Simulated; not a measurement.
# SnSe2: elastic constants, part 3 of 4

Aim: the elastic tensor from the stress of slightly strained cells, and the moduli that follow. Runs: cell and atoms relaxed (PAW); elastic constants (PAW); reference run (PAW); in-plane strain -0.02, out-of-plane length and atoms relaxed (PAW); in-plane strain -0.01, out-of-plane length and atoms relaxed (PAW); in-plane strain -0.005, out-of-plane length and atoms relaxed (PAW); in-plane strain +0.005, out-of-plane length and atoms relaxed (PAW); in-plane strain +0.01, out-of-plane length and atoms relaxed (PAW); in-plane strain +0.02, out-of-plane length and atoms relaxed (PAW).

DFT r²SCAN. The steps go on from the part before.

### 6 In-plane strain -0.02, out-of-plane length and atoms relaxed, PAW

input.yaml

```yaml
crystal:
  lattice:
    - [3.76379542339, 0.0, 0.0]
    - [-1.8818977117, 3.2595424513, 0.0]
    - [0.0, 0.0, 6.60026331177]
  atoms:
    - { symbol: Sn, position: [0.0, 0.0, 0.0] }
    - { symbol: Se, position: [0.333333333333, 0.666666666667, 0.24132321694] }
    - { symbol: Se, position: [0.666666666667, 0.333333333333, 0.75867678306] }
kpoints:
  mp_grid: { grid: [6, 6, 4] }
scf:
  occupations: { method: fixed }
hamiltonian:
  xc: r2scan
  pseudopotentials: { kind: paw }
relax:
  f_tol: 0.002
  max_steps: 80
  cell: { fix: [a, b, gamma] }
output:
  forces: true
  stress: true
  write_density: true
  write_potential: true
  elf: true
  volumetric_format: npy
```

Run with:

```sh
$ dft run input.yaml --threads 1 --pin off --max-ram 3072MiB --backend cpu --events-out ev --progress --plain --runs-dir out
```

Log, cut to the lines that bear on the results:

```text
[...]
Pseudopotentials: kind: paw
Pseudopotential: Sn, paw, valence charge 14, recommended cutoff 500 eV (meta_gga), Sn.paw
Pseudopotential: Se, paw, valence charge 16, recommended cutoff 500 eV (meta_gga), Se.paw
Functional definition: r2SCAN
[...]
Crystal: 3 atoms, lattice volume = 80.974 Å³
Basis set: ecut = 500 eV, 2029 PW (Γ), exchange–correlation on 120×120×200 points (64 copies of the dense FFT grid, shifted against one another)
[...]
relax step   4: F+E_penalty+E_count = -16996.13496967 eV  Δ(F+E_penalty+E_count) = -2.033e-5 eV  max|allowed force component| = 2.328e-3 eV/Å  Δτ_max = 0.0018 Å  P = +1.915 GPa  Ω = 81.205 Å³  energy of the carried Pulay correction = -9.318e-6 eV  fix = [a, b, gamma]  reactions: a +2.866, [...]
[...]
```

### 7 More of the same log: in-plane strain -0.02, out-of-plane length and atoms relaxed by PAW

The log, continued:

```text
SCF iter   1: F=—  HF=-16996.134923 eV  |F-HF|=—  |Δ(HF+E_count)|=         —  Δρ=1.46e-4  dr2=2.08e-5  dr2_τ=3.51e-5  ethr=5.01e-8  ⟨swp⟩=2.8  Hψ=2932  notcnv=0  defer=57
preconditioner: auto → Resta (q_TF=auto, 2.481 Å⁻¹)  ε∞=2.5  [insulator: Δε(μ)=0.920 eV  Ē_g=16.949 eV  n_scr=22 (ndim 8)  ℏωp=21.0 eV  f_vac=0.138  ε∞_Penn≈2.5]
SCF iter   2: F=—  HF=-16996.134979 eV  |F-HF|=—  |Δ(HF+E_count)|=   5.63e-5  Δρ=7.91e-5  dr2=3.37e-6  dr2_τ=6.70e-8  ethr=4.53e-8  ⟨swp⟩=2.4  Hψ=1052  notcnv=0  defer=57
SCF iter   3: F=—  HF=-16996.134977 eV  |F-HF|=—  |Δ(HF+E_count)|=   2.29e-6  Δρ=3.96e-5  dr2=6.40e-7  dr2_τ=2.67e-8  ethr=7.32e-9  ⟨swp⟩=2.0  Hψ=769  notcnv=0  defer=24
SCF iter   4: F=—  HF=-16996.134977 eV  |F-HF|=—  |Δ(HF+E_count)|=   4.31e-7  Δρ=5.20e-6  dr2=1.87e-8  dr2_τ=7.00e-10  ethr=1.39e-9  ⟨swp⟩=2.0  Hψ=1192  notcnv=0  defer=24
SCF iter   5: F=—  HF=-16996.134977 eV  |F-HF|=—  |Δ(HF+E_count)|=   1.49e-8  Δρ=2.16e-6  dr2=3.50e-9  dr2_τ=1.01e-10  ethr=4.06e-11  ⟨swp⟩=2.0  Hψ=1200  notcnv=0  defer=24
SCF iter   6: F=-16996.134978 eV  HF=-16996.134978 eV  |F-HF|=2.58e-10  |Δ(HF+E_count)|=   1.42e-9  Δρ=3.88e-7  dr2=1.76e-10  dr2_τ=5.29e-12  ethr=1.00e-12  ⟨swp⟩=5.2  Hψ=3767  notcnv=0
SCF 5 converged in 6 iterations: F = -16996.134978 eV  dr2 = 1.76e-10
relax step   5: F+E_penalty+E_count = -16996.13497750 eV  Δ(F+E_penalty+E_count) = -7.832e-6 eV  max|allowed force component| = 2.099e-4 eV/Å  Δτ_max = 0.0024 Å  P = +1.908 GPa  Ω = 81.321 Å³  energy of the carried Pulay correction = -1.400e-5 eV  fix = [a, b, gamma]  reactions: a +2.859, b +2.859 GPa  (6 SCF iters, dr2 threshold 3.39e-10 eV, accepted)
[... 1 set-up line as earlier in the session ...]
iter 1 solved again at ethr=1.41e-7 eV; its pass at ethr=3.10e-3 eV (dr2=6.51e-5 eV) is discarded
SCF iter   1: F=—  HF=-16996.134980 eV  |F-HF|=—  |Δ(HF+E_count)|=         —  Δρ=3.65e-5  dr2=1.95e-8  dr2_τ=1.52e-9  ethr=1.41e-7  ⟨swp⟩=3.0  Hψ=4223  notcnv=0  defer=69
eigensolver tolerance schedule: the retry pair's looser diagonalisation over-reported the residual by 3338.07 of it (diagonalisation noise at 0.18 of the residual, at the tolerance the schedule requests for it); recorded, not acted on — ethr = c·dr2/N_el stays at c = 1.0e-1
preconditioner: auto → Resta (q_TF=auto, 2.481 Å⁻¹)  ε∞=2.5  [insulator: Δε(μ)=0.920 eV  Ē_g=16.951 eV  n_scr=22 (ndim 8)  ℏωp=21.0 eV  f_vac=0.138  ε∞_Penn≈2.5]
SCF iter   2: F=—  HF=-16996.134991 eV  |F-HF|=—  |Δ(HF+E_count)|=   1.16e-5  Δρ=1.84e-5  dr2=4.93e-9  dr2_τ=1.01e-7  ethr=4.24e-11  ⟨swp⟩=2.8  Hψ=1247  notcnv=0  defer=47
SCF iter   3: F=—  HF=-16996.134993 eV  |F-HF|=—  |Δ(HF+E_count)|=   1.88e-6  Δρ=7.67e-7  dr2=2.08e-10  dr2_τ=1.78e-10  ethr=1.07e-11  ⟨swp⟩=2.5  Hψ=856  notcnv=0  defer=48
SCF iter   4: F=-16996.134993 eV  HF=-16996.134993 eV  |F-HF|=1.02e-10  |Δ(HF+E_count)|=   3.57e-9  Δρ=1.56e-7  dr2=1.01e-11  dr2_τ=3.19e-12  ethr=1.00e-12  ⟨swp⟩=12.2  Hψ=4263  notcnv=0
SCF 6 converged in 4 iterations: F = -16996.134993 eV  dr2 = 1.01e-11
relax step   6: F+E_penalty+E_count = -16996.13499318 eV  Δ(F+E_penalty+E_count) = -1.568e-5 eV  max|allowed force component| = 2.178e-4 eV/Å  Δτ_max = 0.0000 Å  P = +1.908 GPa  Ω = 81.321 Å³  fix = [a, b, gamma]  reactions: a +2.859, b +2.859 GPa  stress off target by 6.10e-3 GPa on what of the cell is left free  SCF on the basis re-selected at this cell (its energy is not comparable with the rows above)  (4 SCF iters)
basis re-selected at this cell: Δ(F+E_penalty+E_count) = -1.568e-5 eV, ΔP = +0.000 GPa vs the last step (what re-selecting the basis moved, of the pressure what is left beyond the Pulay correction that the steps carried, after the strain that the cell walked since its last selection, with what the two solves' SCF thresholds leave and, on support functions, any second-order correction that the steps lacked; it is no measure of the basis error at this ecutwfc). This SCF's stress stands 6.10e-3 GPa from its target on what of the cell is left free (relax.cell.stress_tol is 5.00e-2 GPa) and its largest allowed force component is 2.18e-4 eV/Å (relax.f_tol is 2.00e-3 eV/Å): within both
SCF converged after 4 iterations
Free energy (F): -16996.134993 eV
Harris-Foulkes:  -16996.134993 eV  (|F-HF|=1.02e-10)
Internal energy: -16996.134993 eV  (E = F + TS)
E sigma→0 (E₀):  -16996.134993 eV
Fermi energy:    7.100702 eV
--- Per-component energies (eV) ---
  E_band       = -927.498598
  E_kinetic    = 425.450973
  E_local      = -6466.586551  (includes V_loc(G=0)·N_el)
  E_nonlocal   = -1222.022329
  E_hartree    = 3296.001067
  E_xc         = -569.914488
  E_vxc        = -314.255069  (∫ρ·V_xc dr)
  E_paw        = -8015.020889  (= ΣΔE_a)
  E_vpaw       = 41.149529  (= ΣTr[D̂ρ^β])
  E_aug_tail   = -0.000413  (compensation charges beyond the density's cutoff)
  E_vtau       = 16.763111  (kinetic-family band-sum trace: ∫τ·v_τ [+ j·A + Jᵃ·Aᵃ] dr)
  E_ewald      = -4441.248143
  E_core_change = -2.794221  (= ΣΔE_core)
  E_smearing   = -0.000000  (= −TS)
  E_closure    = 0.000000  (closes the sum)
  Σ components = -16996.134993   (vs F -16996.134993, Δ=0.00e0)
--- Forces (eV/Å), atoms counted from 1 ---
  atom   1  Sn     0.00000000     0.00000000     0.00000000
  atom   2  Se     0.00000000    -0.00000000    -0.00021782
  atom   3  Se    -0.00000000     0.00000000     0.00021782
  max |Σ_I F_I| component: 9.25e-18 eV/Å
--- Stress (GPa, compression-positive) ---
        2.858834      -0.000000       0.000000
       -0.000000       2.858834      -0.000000
        0.000000      -0.000000       0.006100
  P = ⅓ Tr σ = 1.9079 GPa (19.079 kbar)
--- Band table (eV; the first three rows and the last of 24) ---
  k-point 0: bands = ["-40.4213", "-40.4213", "-40.4213", "-40.4213", "-40.4050", "-40.4050", "-40.4046", "-40.4046", "-40.3967", "-40.3964", "-14.8634", "-14.8634", "-14.8102", "-14.8002", "-14.8002", "-7.2666", "-5.6839", "0.9276", "6.4843", "6.6179", "6.6179", "6.9686", "6.9686", "8.7967", "10.8952", "12.2719", "12.2719", "15.1707"]
  k-point 1: bands = ["-40.4213", "-40.4213", "-40.4213", "-40.4213", "-40.4050", "-40.4050", "-40.4046", "-40.4046", "-40.3967", "-40.3965", "-14.8634", "-14.8634", "-14.8102", "-14.8002", "-14.8002", "-7.2226", "-5.7738", "1.2104", "5.6735", "6.5905", "6.5905", "7.0093", "7.0093", "9.4695", "10.8800", "12.2020", "12.2020", "15.4489"]
  k-point 2: bands = ["-40.4213", "-40.4213", "-40.4213", "-40.4213", "-40.4050", "-40.4050", "-40.4047", "-40.4047", "-40.3966", "-40.3965", "-14.8634", "-14.8634", "-14.8102", "-14.8002", "-14.8002", "-7.1736", "-5.8671", "1.5512", "4.9890", "6.5676", "6.5676", "7.0458", "7.0458", "9.9787", "10.8389", "12.1343", "12.1343", "15.8997"]
  k-point 23: bands = ["-40.4209", "-40.4208", "-40.4208", "-40.4208", "-40.4052", "-40.4050", "-40.4050", "-40.4048", "-40.3961", "-40.3961", "-14.8808", "-14.8808", "-14.8034", "-14.8034", "-14.7739", "-5.0832", "-5.0832", "-0.2640", "3.0021", "3.0021", "3.3972", "6.3815", "6.3815", "9.5188", "12.1218", "12.1218", "13.6981", "16.1412"]
--- Relaxed structure (5 steps of the walk, 4 accepted, 1 SCFs on fresh bases) ---
  F+E_penalty+E_count = -16996.13499318 eV   max|allowed force component| = 2.178e-4 eV/Å   (the final SCF, on the basis selected at the relaxed cell)
  cell:  # Å, volume = 81.3208 Å³
    - [3.7637954233880677, 2.8867125735824497e-12, 5.8084993134959086e-33]
    - [-1.8818977116965339, 3.2595424513002302, -8.514977769726072e-33]
    - [1.0185894981728463e-32, -1.1361190556543287e-32, 6.628555754474714]
  atoms:
    - { symbol: Sn, position: [-2.1208120377665276e-34, 6.872838888378407e-36, 0.0] }
    - { symbol: Se, position: [0.33333333333333337, 0.6666666666666667, 0.2409924231397608] }
    - { symbol: Se, position: [0.6666666666666667, 0.3333333333333333, 0.7590075768602392] }
```

Run time: 48 s. Hardware: 1 thread of Arm Neoverse V1, shared host; peak memory 0.58 GiB.

Relaxation path:

```csv
step,energy from step 1 (eV/cell),largest force component (eV/Å),pressure (GPa),volume (Å³)
1,0.0000,0.0473,2.12,80.97
2x,0.0010,0.1184,1.52,81.12
3,-0.0002,0.0000,1.94,81.10
4,-0.0003,0.0023,1.91,81.20
5,-0.0003,0.0002,1.91,81.32
6,-0.0003,0.0002,1.91,81.32
```

Step 1 is the start. Step 6 repeats the geometry before on a plane-wave basis chosen anew for that cell, so the energy can jump there without any move; the table keeps such jumps. 1 step was tried and not accepted (marked x).

| input's cell | before | after | change |
| --- | --- | --- | --- |
| a (Å) | 3.764 | 3.764 | -0.0 % |
| b (Å) | 3.764 | 3.764 | -0.0 % |
| c (Å) | 6.600 | 6.629 | +0.4 % |
| volume (Å³/atom) | 26.99 | 27.11 | +0.4 % |

### 8 In-plane strain -0.01, out-of-plane length and atoms relaxed, PAW

Edit input.yaml of step 6 so:

```diff
@@ -2,5 +2,5 @@
   lattice:
-    - [3.76379542339, 0.0, 0.0]
-    - [-1.8818977117, 3.2595424513, 0.0]
-    - [0.0, 0.0, 6.60026331177]
+    - [3.80220149914, 0.0, 0.0]
+    - [-1.90110074957, 3.29280308856, 0.0]
+    - [0.0, 0.0, 6.56113131585]
   atoms:
@@ -23,5 +23 @@
   stress: true
-  write_density: true
-  write_potential: true
-  elf: true
-  volumetric_format: npy
```

Run with:

```sh
$ dft run input.yaml --threads 1 --pin off --max-ram 3072MiB --backend cpu --events-out ev --progress --plain --runs-dir out
```

Log, cut to the lines that bear on the results:

```text
[...]
[... 4 set-up lines as earlier in the session ...]
[...]
Crystal: 3 atoms, lattice volume = 82.145 Å³
Basis set: ecut = 500 eV, 2033 PW (Γ), exchange–correlation on 120×120×192 points (64 copies of the dense FFT grid, shifted against one another)
[...]
  cell:  # Å, volume = 82.1888 Å³
    - [3.802201499138547, 7.354723147166802e-101, 0.0]
    - [-1.9011007495692736, 3.292803088561258, 1.9451440825269406e-34]
    - [0.0, 3.8758302304934206e-34, 6.5646502769420945]
  atoms:
    - { symbol: Sn, position: [1.0770119151251052e-36, -6.600329220222528e-37, 0.0] }
    - { symbol: Se, position: [0.3333333333333334, 0.6666666666666669, 0.24144652316311857] }
    - { symbol: Se, position: [0.6666666666666669, 0.3333333333333334, 0.7585534768368816] }
```

Wall time 31 s (1 thread of Arm Neoverse V1, shared host); peak memory 0.57 GiB.

Relaxation path:

```csv
step,energy from step 1 (eV/cell),largest force component (eV/Å),pressure (GPa),volume (Å³)
1,0.0000,0.0184,1.03,82.14
2x,0.0001,0.0450,0.80,82.24
3,0.0000,0.0013,0.97,82.19
4,0.0000,0.0013,0.97,82.19
```

Step 1 is the start. Step 4 repeats the geometry before on a plane-wave basis chosen anew for that cell, so the energy can jump there without any move; the table keeps such jumps. 1 step was tried and not accepted (marked x).

| input's cell | before | after | change |
| --- | --- | --- | --- |
| a (Å) | 3.802 | 3.802 | -0.0 % |
| b (Å) | 3.802 | 3.802 | +0.0 % |
| c (Å) | 6.561 | 6.565 | +0.1 % |
| volume (Å³/atom) | 27.38 | 27.40 | +0.1 % |

### 9 In-plane strain -0.005, out-of-plane length and atoms relaxed, PAW

Edit input.yaml of step 8 so:

```diff
@@ -2,5 +2,5 @@
   lattice:
-    - [3.80220149914, 0.0, 0.0]
-    - [-1.90110074957, 3.29280308856, 0.0]
-    - [0.0, 0.0, 6.56113131585]
+    - [3.82140453701, 0.0, 0.0]
+    - [-1.91070226851, 3.30943340719, 0.0]
+    - [0.0, 0.0, 6.54156531789]
   atoms:
```

Run with:

```sh
$ dft run input.yaml --threads 1 --pin off --max-ram 3072MiB --backend cpu --events-out ev --progress --plain --runs-dir out
```

Log, cut to the lines that bear on the results:

```text
[...]
[... 4 set-up lines as earlier in the session ...]
[...]
Crystal: 3 atoms, lattice volume = 82.729 Å³
Basis set: ecut = 500 eV, 2057 PW (Γ), exchange–correlation on 120×120×192 points (64 copies of the dense FFT grid, shifted against one another)
[...]
  cell:  # Å, volume = 82.7580 Å³
    - [3.821404537011287, 2.886805684246342e-12, 9.202377503252512e-20]
    - [-1.9107022685081432, 3.309433407187442, -1.413391674413336e-19]
    - [1.57528345754629e-19, -1.8842791241898267e-19, 6.543846459179291]
  atoms:
    - { symbol: Sn, position: [-3.3877887022072804e-35, 2.9551546984802634e-47, 0.0] }
    - { symbol: Se, position: [0.3333333333333334, 0.6666666666666667, 0.24131600177319532] }
    - { symbol: Se, position: [0.6666666666666667, 0.33333333333333337, 0.7586839982268047] }
```

It took 31 s on 1 thread of Arm Neoverse V1, shared host; peak memory 0.57 GiB.

The steps of the relaxation:

```csv
step,energy from step 1 (eV/cell),largest force component (eV/Å),pressure (GPa),volume (Å³)
1,0.0000,0.0047,0.53,82.73
2x,0.0000,0.0113,0.46,82.79
3,0.0000,0.0002,0.50,82.76
4,0.0000,0.0002,0.50,82.76
```

Step 1 is the start. Step 4 repeats the geometry before on a plane-wave basis chosen anew for that cell, so the energy can jump there without any move; the table keeps such jumps. 1 step was tried and not accepted (marked x).

| input's cell | before | after | change |
| --- | --- | --- | --- |
| a (Å) | 3.821 | 3.821 | +0.0 % |
| b (Å) | 3.821 | 3.821 | -0.0 % |
| c (Å) | 6.542 | 6.544 | +0.0 % |
| volume (Å³/atom) | 27.58 | 27.59 | +0.0 % |

### 10 In-plane strain +0.005, out-of-plane length and atoms relaxed, PAW

Edit input.yaml of step 9 so:

```diff
@@ -2,5 +2,5 @@
   lattice:
-    - [3.82140453701, 0.0, 0.0]
-    - [-1.91070226851, 3.30943340719, 0.0]
-    - [0.0, 0.0, 6.54156531789]
+    - [3.85981061276, 0.0, 0.0]
+    - [-1.92990530638, 3.34269404444, 0.0]
+    - [0.0, 0.0, 6.50243332197]
   atoms:
```

Run with:

```sh
$ dft run input.yaml --threads 1 --pin off --max-ram 3072MiB --backend cpu --events-out ev --progress --plain --runs-dir out
```

Log, cut to the lines that bear on the results:

```text
[...]
[... 4 set-up lines as earlier in the session ...]
[...]
Crystal: 3 atoms, lattice volume = 83.895 Å³
Basis set: ecut = 500 eV, 2081 PW (Γ), exchange–correlation on 120×120×192 points (64 copies of the dense FFT grid, shifted against one another)
[...]
  cell:  # Å, volume = 83.8675 Å³
    - [3.859810612755993, 7.67945441104577e-96, 2.264117915176103e-34]
    - [-1.9299053063779965, 3.34269404444347, -4.1276932576855786e-20]
    - [3.8142482244739715e-34, -8.029466599332208e-20, 6.500263631802916]
  atoms:
    - { symbol: Sn, position: [9.541591719634303e-35, 1.3203689590508842e-35, 0.0] }
    - { symbol: Se, position: [0.3333333333333333, 0.6666666666666666, 0.24107035214823055] }
    - { symbol: Se, position: [0.6666666666666666, 0.3333333333333333, 0.7589296478517696] }
```

Run time: 32 s. Hardware: 1 thread of Arm Neoverse V1, shared host; peak memory 0.57 GiB.

Step by step:

```csv
step,energy from step 1 (eV/cell),largest force component (eV/Å),pressure (GPa),volume (Å³)
1,0.0000,0.0213,-0.43,83.90
2x,0.0002,0.0501,-0.18,83.87
3,0.0000,0.0000,-0.35,83.87
4,0.0000,0.0000,-0.35,83.87
```

Step 1 is the start. Step 4 repeats the geometry before on a plane-wave basis chosen anew for that cell, so the energy can jump there without any move; the table keeps such jumps. 1 step was tried and not accepted (marked x).

| input's cell | before | after | change |
| --- | --- | --- | --- |
| a (Å) | 3.860 | 3.860 | -0.0 % |
| b (Å) | 3.860 | 3.860 | +0.0 % |
| c (Å) | 6.502 | 6.500 | -0.0 % |
| volume (Å³/atom) | 27.97 | 27.96 | -0.0 % |

### 11 In-plane strain +0.01, out-of-plane length and atoms relaxed, PAW

Edit input.yaml of step 10 so:

```diff
@@ -2,5 +2,5 @@
   lattice:
-    - [3.85981061276, 0.0, 0.0]
-    - [-1.92990530638, 3.34269404444, 0.0]
-    - [0.0, 0.0, 6.50243332197]
+    - [3.87901365063, 0.0, 0.0]
+    - [-1.93950682532, 3.35932436307, 0.0]
+    - [0.0, 0.0, 6.48286732401]
   atoms:
```

Run with:

```sh
$ dft run input.yaml --threads 1 --pin off --max-ram 3072MiB --backend cpu --events-out ev --progress --plain --runs-dir out
```

Log, cut to the lines that bear on the results:

```text
[...]
[... 4 set-up lines as earlier in the session ...]
[...]
Crystal: 3 atoms, lattice volume = 84.477 Å³
Basis set: ecut = 500 eV, 2105 PW (Γ), exchange–correlation on 120×120×192 points (64 copies of the dense FFT grid, shifted against one another)
[...]
  cell:  # Å, volume = 84.3917 Å³
    - [3.8790136506287327, 2.886763833256969e-12, -7.27674681873675e-20]
    - [-1.9395068253168664, 3.3593243630696543, -7.276746818717666e-20]
    - [-1.2161386482508285e-19, -2.1064139278185078e-19, 6.476294922134288]
  atoms:
    - { symbol: Sn, position: [-1.939452789510037e-36, 1.666627441701088e-48, 0.0] }
    - { symbol: Se, position: [0.3333333333333334, 0.6666666666666669, 0.2410190789237814] }
    - { symbol: Se, position: [0.6666666666666667, 0.33333333333333337, 0.7589809210762184] }
```

Wall time 32 s (1 thread of Arm Neoverse V1, shared host); peak memory 0.57 GiB.

Relaxation path:

```csv
step,energy from step 1 (eV/cell),largest force component (eV/Å),pressure (GPa),volume (Å³)
1,0.0000,0.0337,-0.88,84.48
2x,0.0005,0.0777,-0.49,84.41
3,-0.0001,0.0003,-0.75,84.39
4,-0.0001,0.0003,-0.75,84.39
```

Step 1 is the start. Step 4 repeats the geometry before on a plane-wave basis chosen anew for that cell, so the energy can jump there without any move; the table keeps such jumps. 1 step was tried and not accepted (marked x).

| input's cell | before | after | change |
| --- | --- | --- | --- |
| a (Å) | 3.879 | 3.879 | -0.0 % |
| b (Å) | 3.879 | 3.879 | -0.0 % |
| c (Å) | 6.483 | 6.476 | -0.1 % |
| volume (Å³/atom) | 28.16 | 28.13 | -0.1 % |

### 12 In-plane strain +0.02, out-of-plane length and atoms relaxed, PAW

Edit input.yaml of step 11 so:

```diff
@@ -2,5 +2,5 @@
   lattice:
-    - [3.87901365063, 0.0, 0.0]
-    - [-1.93950682532, 3.35932436307, 0.0]
-    - [0.0, 0.0, 6.48286732401]
+    - [3.91741972638, 0.0, 0.0]
+    - [-1.95870986319, 3.39258500033, 0.0]
+    - [0.0, 0.0, 6.44373532809]
   atoms:
```

Run with:

```sh
$ dft run input.yaml --threads 1 --pin off --max-ram 3072MiB --backend cpu --events-out ev --progress --plain --runs-dir out
```

Log, cut to the lines that bear on the results:

```text
[...]
[... 4 set-up lines as earlier in the session ...]
[...]
Crystal: 3 atoms, lattice volume = 85.638 Å³
Basis set: ecut = 500 eV, 2177 PW (Γ), exchange–correlation on 120×120×192 points (64 copies of the dense FFT grid, shifted against one another)
[...]
relax step   3: F+E_penalty+E_count = -16996.14179572 eV  Δ(F+E_penalty+E_count) = -4.296e-4 eV  max|allowed force component| = 4.193e-4 eV/Å  Δτ_max = 0.0031 Å  P = -1.511 GPa  Ω = 85.467 Å³  energy of the carried Pulay correction = +6.379e-6 eV  fix = [a, b, gamma]  reactions: a -2.238, [...]
SCF iter   2: F=—  HF=-16996.141839 eV  |F-HF|=—  |Δ(HF+E_count)|=   5.79e-5  Δρ=7.69e-5  dr2=3.43e-6  dr2_τ=7.52e-8  ethr=4.23e-8  ⟨swp⟩=2.3  Hψ=1062  notcnv=0  defer=29
```

[end of part 3 of 4]
